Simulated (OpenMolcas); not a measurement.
# Ir⁴⁺ among point charges: CASSCF and CASPT2 levels and susceptibility, part 2 of 2

How does a field of 6 point charges split the states of Ir⁴⁺, and what χT follows?

OpenMolcas 26.06; ANO-RCC-VDZP, DKH2, active space 5 electrons in 5 orbitals (5d), orbitals: per spin and parity. Surroundings: 6 point charges of -1.36 e arranged as a tetragonal octahedron (D4h), 2.12 Å from the ion, with the axial distance 2.353 Å. The steps go on from the part before.

**7. CASPT2: IPEA 0.25, imaginary shift 0.1 (closed shells correlated: 5s 5p)**

a.inp

```
>>> COPY JOB001 $Project.JobIph
&CASPT2
Multistate=1 1
Frozen=14 16
IPEA=0.25
Imaginary=0.1
MaxIter=60
WThr=0.0 0.3 0.05
PrWF=0.5
NoMix
>>> COPY JOB002 $Project.JobIph
&CASPT2
Multistate=24 1 2 3 4 5 6 7 8 9 10 11 12 13 14 15 16 17 18 19 20 21 22
23 24
NoMult
Frozen=14 16
IPEA=0.25
Imaginary=0.1
MaxIter=60
WThr=0.0 0.3 0.05
PrWF=0.5
NoMix
>>> COPY JOB003 $Project.JobIph
&CASPT2
Multistate=75 1 2 3 4 5 6 7 8 9 10 11 12 13 14 15 16 17 18 19 20 21 22
23 24 25 26 27 28 29 30 31 32 33 34 35 36 37 38 39 40 41 42 43 44 45 46
47 48 49 50 51 52 53 54 55 56 57 58 59 60 61 62 63 64 65 66 67 68 69 70
71 72 73 74 75
NoMult
Frozen=14 16
IPEA=0.25
Imaginary=0.1
MaxIter=60
WThr=0.0 0.3 0.05
PrWF=0.5
NoMix
```

Launch:

```bash
$ OMP_NUM_THREADS=1 MOLCAS_MEM=1689 MOLCAS_PROJECT=a pymolcas a.inp > a.log
```

The log of the run:

```text
Orbital specifications:
      -----------------------

      Symmetry species                           1   2
                                                ag  au
      Frozen orbitals                           14  16
      Inactive orbitals                          1   3
      Active orbitals                            5   0
      Secondary orbitals                         7  13
      Deleted orbitals                           0   0
      Number of basis functions                 27  32
Type of calculation                        SS-CASPT2
      Fock operator                              state-specific
      IPEA shift                                 0.25
      Real shift                                 0.00
      Imaginary shift                            0.10
      The input orbitals will be transformed to quasi-canonical
Reference energy:      -17815.1920606821
      E2 (Non-variational):      -0.1723375609
      Shift correction:          -0.0000789820
      E2 (Variational):          -0.1724165428
      Total energy:          -17815.3644772250
      Residual norm:              0.0000000747
      Reference weight:           0.96558
      Contributions to the CASPT2 correlation energy
      Active & Virtual Only:         -0.0380177349
      One Inactive Excited:          -0.0888831184
      Two Inactive Excited:          -0.0454367075
::    CASPT2 Root  1     Total energy: -17815.36447722
Orbital specifications:
      -----------------------

      Symmetry species                           1   2
                                                ag  au
      Frozen orbitals                           14  16
      Inactive orbitals                          1   3
      Active orbitals                            5   0
      Secondary orbitals                         7  13
      Deleted orbitals                           0   0
      Number of basis functions                 27  32
Type of calculation                        SS-CASPT2
      Fock operator                              state-specific
      IPEA shift                                 0.25
      Real shift                                 0.00
      Imaginary shift                            0.10
      The input orbitals will be transformed to quasi-canonical
Reference energy:      -17815.0791958261
      E2 (Non-variational):      -0.1802789473
      Shift correction:          -0.0001006881
      E2 (Variational):          -0.1803796354
      Total energy:          -17815.2595754616
      Residual norm:              0.0000009674
      Reference weight:           0.96313
      Contributions to the CASPT2 correlation energy
      Active & Virtual Only:         -0.0430198728
      One Inactive Excited:          -0.0896900064
      Two Inactive Excited:          -0.0475690681
Reference energy:      -17815.0769988616
      E2 (Non-variational):      -0.1813884476
      Shift correction:          -0.0001081219
      E2 (Variational):          -0.1814965695
      Total energy:          -17815.2584954311
      Residual norm:              0.0000009741
      Reference weight:           0.96246
      Contributions to the CASPT2 correlation energy
      Active & Virtual Only:         -0.0434980984
      One Inactive Excited:          -0.0905534953
      Two Inactive Excited:          -0.0473368538
::    CASPT2 Root  1     Total energy: -17815.25957546
::    CASPT2 Root  2     Total energy: -17815.25849543
::    CASPT2 Root  3     Total energy: -17815.25849545
::    CASPT2 Root  4     Total energy: -17815.25006661
::    CASPT2 Root  5     Total energy: -17815.25006660
::    CASPT2 Root  6     Total energy: -17815.24745480
::    CASPT2 Root  7     Total energy: -17815.24628734
::    CASPT2 Root  8     Total energy: -17815.24641047
::    CASPT2 Root  9     Total energy: -17815.24497602
::    CASPT2 Root 10     Total energy: -17815.23263142
::    CASPT2 Root 11     Total energy: -17815.23263142
::    CASPT2 Root 12     Total energy: -17815.22418157
::    CASPT2 Root 13     Total energy: -17815.22460229
::    CASPT2 Root 14     Total energy: -17815.22290707
::    CASPT2 Root 15     Total energy: -17815.21463536
::    CASPT2 Root 16     Total energy: -17815.21687795
::    CASPT2 Root 17     Total energy: -17815.21687797
::    CASPT2 Root 18     Total energy: -17815.17031238
::    CASPT2 Root 19     Total energy: -17815.17031238
::    CASPT2 Root 20     Total energy: -17815.17026516
::    CASPT2 Root 21     Total energy: -17815.17063963
::    CASPT2 Root 22     Total energy: -17815.16303523
::    CASPT2 Root 23     Total energy: -17815.15618817
::    CASPT2 Root 24     Total energy: -17815.15618816
Orbital specifications:
      -----------------------

      Symmetry species                           1   2
                                                ag  au
      Frozen orbitals                           14  16
      Inactive orbitals                          1   3
      Active orbitals                            5   0
      Secondary orbitals                         7  13
      Deleted orbitals                           0   0
      Number of basis functions                 27  32
Type of calculation                        SS-CASPT2
      Fock operator                              state-specific
      IPEA shift                                 0.25
      Real shift                                 0.00
      Imaginary shift                            0.10
      The input orbitals will be transformed to quasi-canonical
Reference energy:      -17815.0299366475
      E2 (Non-variational):      -0.1817726333
      Shift correction:          -0.0000900374
      E2 (Variational):          -0.1818626707
      Total energy:          -17815.2117993182
      Residual norm:              0.0000002939
      Reference weight:           0.96334
      Contributions to the CASPT2 correlation energy
      Active & Virtual Only:         -0.0430906134
      One Inactive Excited:          -0.0926000931
      Two Inactive Excited:          -0.0460819268
Reference energy:      -17815.0264809776
      E2 (Non-variational):      -0.1816613388
      Shift correction:          -0.0000903828
      E2 (Variational):          -0.1817517216
      Total energy:          -17815.2082326992
      Residual norm:              0.0000003549
      Reference weight:           0.96323
      Contributions to the CASPT2 correlation energy
      Active & Virtual Only:         -0.0422744218
      One Inactive Excited:          -0.0943964948
      Two Inactive Excited:          -0.0449904222
::    CASPT2 Root  1     Total energy: -17815.21179932
::    CASPT2 Root  2     Total energy: -17815.20823270
::    CASPT2 Root  3     Total energy: -17815.20823270
::    CASPT2 Root  4     Total energy: -17815.20078665
::    CASPT2 Root  5     Total energy: -17815.20203862
::    CASPT2 Root  6     Total energy: -17815.19961251
::    CASPT2 Root  7     Total energy: -17815.19961251
::    CASPT2 Root  8     Total energy: -17815.20008619
::    CASPT2 Root  9     Total energy: -17815.19637174
::    CASPT2 Root 10     Total energy: -17815.19637174
::    CASPT2 Root 11     Total energy: -17815.19488178
::    CASPT2 Root 12     Total energy: -17815.19441567
::    CASPT2 Root 13     Total energy: -17815.19066932
::    CASPT2 Root 14     Total energy: -17815.18797122
::    CASPT2 Root 15     Total energy: -17815.18694601
::    CASPT2 Root 16     Total energy: -17815.18694601
::    CASPT2 Root 17     Total energy: -17815.18379904
::    CASPT2 Root 18     Total energy: -17815.18290232
::    CASPT2 Root 19     Total energy: -17815.17844864
::    CASPT2 Root 20     Total energy: -17815.17844864
::    CASPT2 Root 21     Total energy: -17815.17374116
::    CASPT2 Root 22     Total energy: -17815.17215804
::    CASPT2 Root 23     Total energy: -17815.17215804
::    CASPT2 Root 24     Total energy: -17815.16439104
::    CASPT2 Root 25     Total energy: -17815.16334131
::    CASPT2 Root 26     Total energy: -17815.16132681
::    CASPT2 Root 27     Total energy: -17815.16132681
::    CASPT2 Root 28     Total energy: -17815.16301021
::    CASPT2 Root 29     Total energy: -17815.16281172
::    CASPT2 Root 30     Total energy: -17815.15827157
```

This run: 8.5 s of run time, 1 thread of Arm Neoverse V1, shared host.

SS-CASPT2: lowest energy less the reference's lowest, -0.1724 hartree; reference weights 0.954 to 0.966.

Spin-free states, with their symmetry labels:

```csv
state,degeneracy,E (cm-1),free-ion L (%)
6A1,1,0,S (100)
4A2,1,23023,G (73)
4E,2,23260,G (75)
4E,2,25110,G (93)
4B1,1,25683,G (98)
4B2,1,25913,G (100)
4A1,1,25940,G (100)
4A1,1,26227,G (100)
4E,2,28937,D (70)
4B1,1,30699,D (95)
4A1,1,30791,D (100)
4B2,1,31071,D (99)
4E,2,32394,P (64)
4A2,1,32886,P (74)
2B2,1,33509,I (58)
2E,2,34292,I (67)
2B1,1,35651,I (80)
2A2,1,35926,I (82)
2B2,1,36080,I (80)
2E,2,36184,I (82)
2E,2,36895,I (88)
2A1,1,37222,I (92)
2B1,1,37324,I (92)
2A1,1,38146,I (100)
```

With spin-orbit coupling:

| E (cm-1) | Degeneracy | Label | 2S+1 | g |
| --- | --- | --- | --- | --- |
| 0 | 2 | E3/2 | 6 | 1.92 1.92 4.96 |
| 6 | 2 | E1/2 | 6 | 1.93 5.78 5.78 |
| 190 | 2 | E3/2 | 6 | 1.94 1.94 8.85 |
| 16580 | 2 | E3/2 | 4 | 1.86 1.86 2.12 |
| 18090 | 2 | E1/2 | 4 | 1.89 3.31 3.31 |
| 20190 | 2 | E3/2 | 4 | 1.85 1.85 3.13 |
| 22670 | 2 | E1/2 | 4 | 0.44 3.70 3.70 |
| 22990 | 2 | E3/2 | 4 | 1.50 1.58 1.58 |
| 23580 | 2 | E3/2 | 4 | 1.96 1.96 2.93 |
| 24050 | 2 | E1/2 | 4 | 0.23 0.79 0.79 |
| 24430 | 2 | E3/2 | 4 | 1.15 1.15 4.09 |
| 24760 | 2 | E1/2 | 4 | 0.28 0.28 1.51 |
| 25150 | 2 | E1/2 | 4 | 0.27 0.27 1.79 |
| 25550 | 2 | E3/2 | 4 | 1.18 3.32 3.32 |
| 26080 | 2 | E3/2 | 4 | 1.83 2.22 2.22 |
| 26090 | 2 | E1/2 | 4 | 0.26 4.32 4.32 |
| 26250 | 2 | E3/2 | 4 | 0.92 2.08 2.08 |
| 26280 | 2 | E1/2 | 4 | 2.82 2.82 3.61 |
| 26870 | 2 | E1/2 | 4 | 0.69 5.19 5.19 |
| 27280 | 2 | E1/2 | 4 | 2.63 2.63 2.79 |
| 27490 | 2 | E3/2 | 4 | 0.84 0.84 4.60 |
| 27630 | 2 | E1/2 | 4 | 1.86 2.04 2.04 |
| 27760 | 2 | E3/2 | 4 | 0.29 1.08 1.08 |
| 27980 | 2 | E1/2 | 4 | 0.88 0.88 5.55 |

Powder χT (cm³ K/mol): 1.85 at 2 K, 2.67 at 5 K, 3.09 at 10 K, 3.33 at 20 K, 3.58 at 50 K, 3.80 at 100 K, 3.90 at 150 K, 3.96 at 200 K, 3.99 at 250 K, 4.01 at 300 K.

**8. The methods side by side**

A. CASSCF
B. SS-CASPT2, IPEA 0.25, imaginary shift 0.1 (closed shells correlated: 5s 5p)

```csv
method,ground state,first gap with spin-orbit (cm-1),χT at 300 K
A,6A1,7.0,4.08
B,6A1,5.8,4.01
```

**9. What came out**

The summary covers parts 1 to 2.

```
                 quantity                                                                        value
                   method  SS-CASPT2, IPEA 0.25, imaginary shift 0.1 (closed shells correlated: 5s 5p)
   spin-free ground state                                              6A1, 1-fold in its orbital part
             lowest level                                            2-fold E3/2, g = 1.92, 1.92, 4.96
               next level                                                                     5.8 cm⁻¹
              χT at 300 K                                                               4.01 cm³ K/mol
effective moment at 300 K                                                                      5.66 μB
```

Cost by method:

```csv
method,time of its own steps,time with the reference
A. CASSCF,29 s,29 s
"B. SS-CASPT2, IPEA 0.25, imaginary shift 0.1, +5s 5p",8.5 s,37 s
```

Times are of one thread on a shared host.

The spin-free ground state (6A1) comes to 100 % from free-ion S terms and keeps the highest spin of the shell. χT at 300 K is 4.01, against 4.39 cm³ K/mol for the spin alone, so spin-orbit coupling lowers it. An active space of the d shell alone favours high spin; real ions in strong fields can be low spin. The field of point charges can differ much from that of real complexes. With metal d orbitals alone active, the gaps between spin states are rough; where two lie within a few thousand cm-1, their order is open. Point charges carry no covalency, so the field is a model and not that of real ligands.
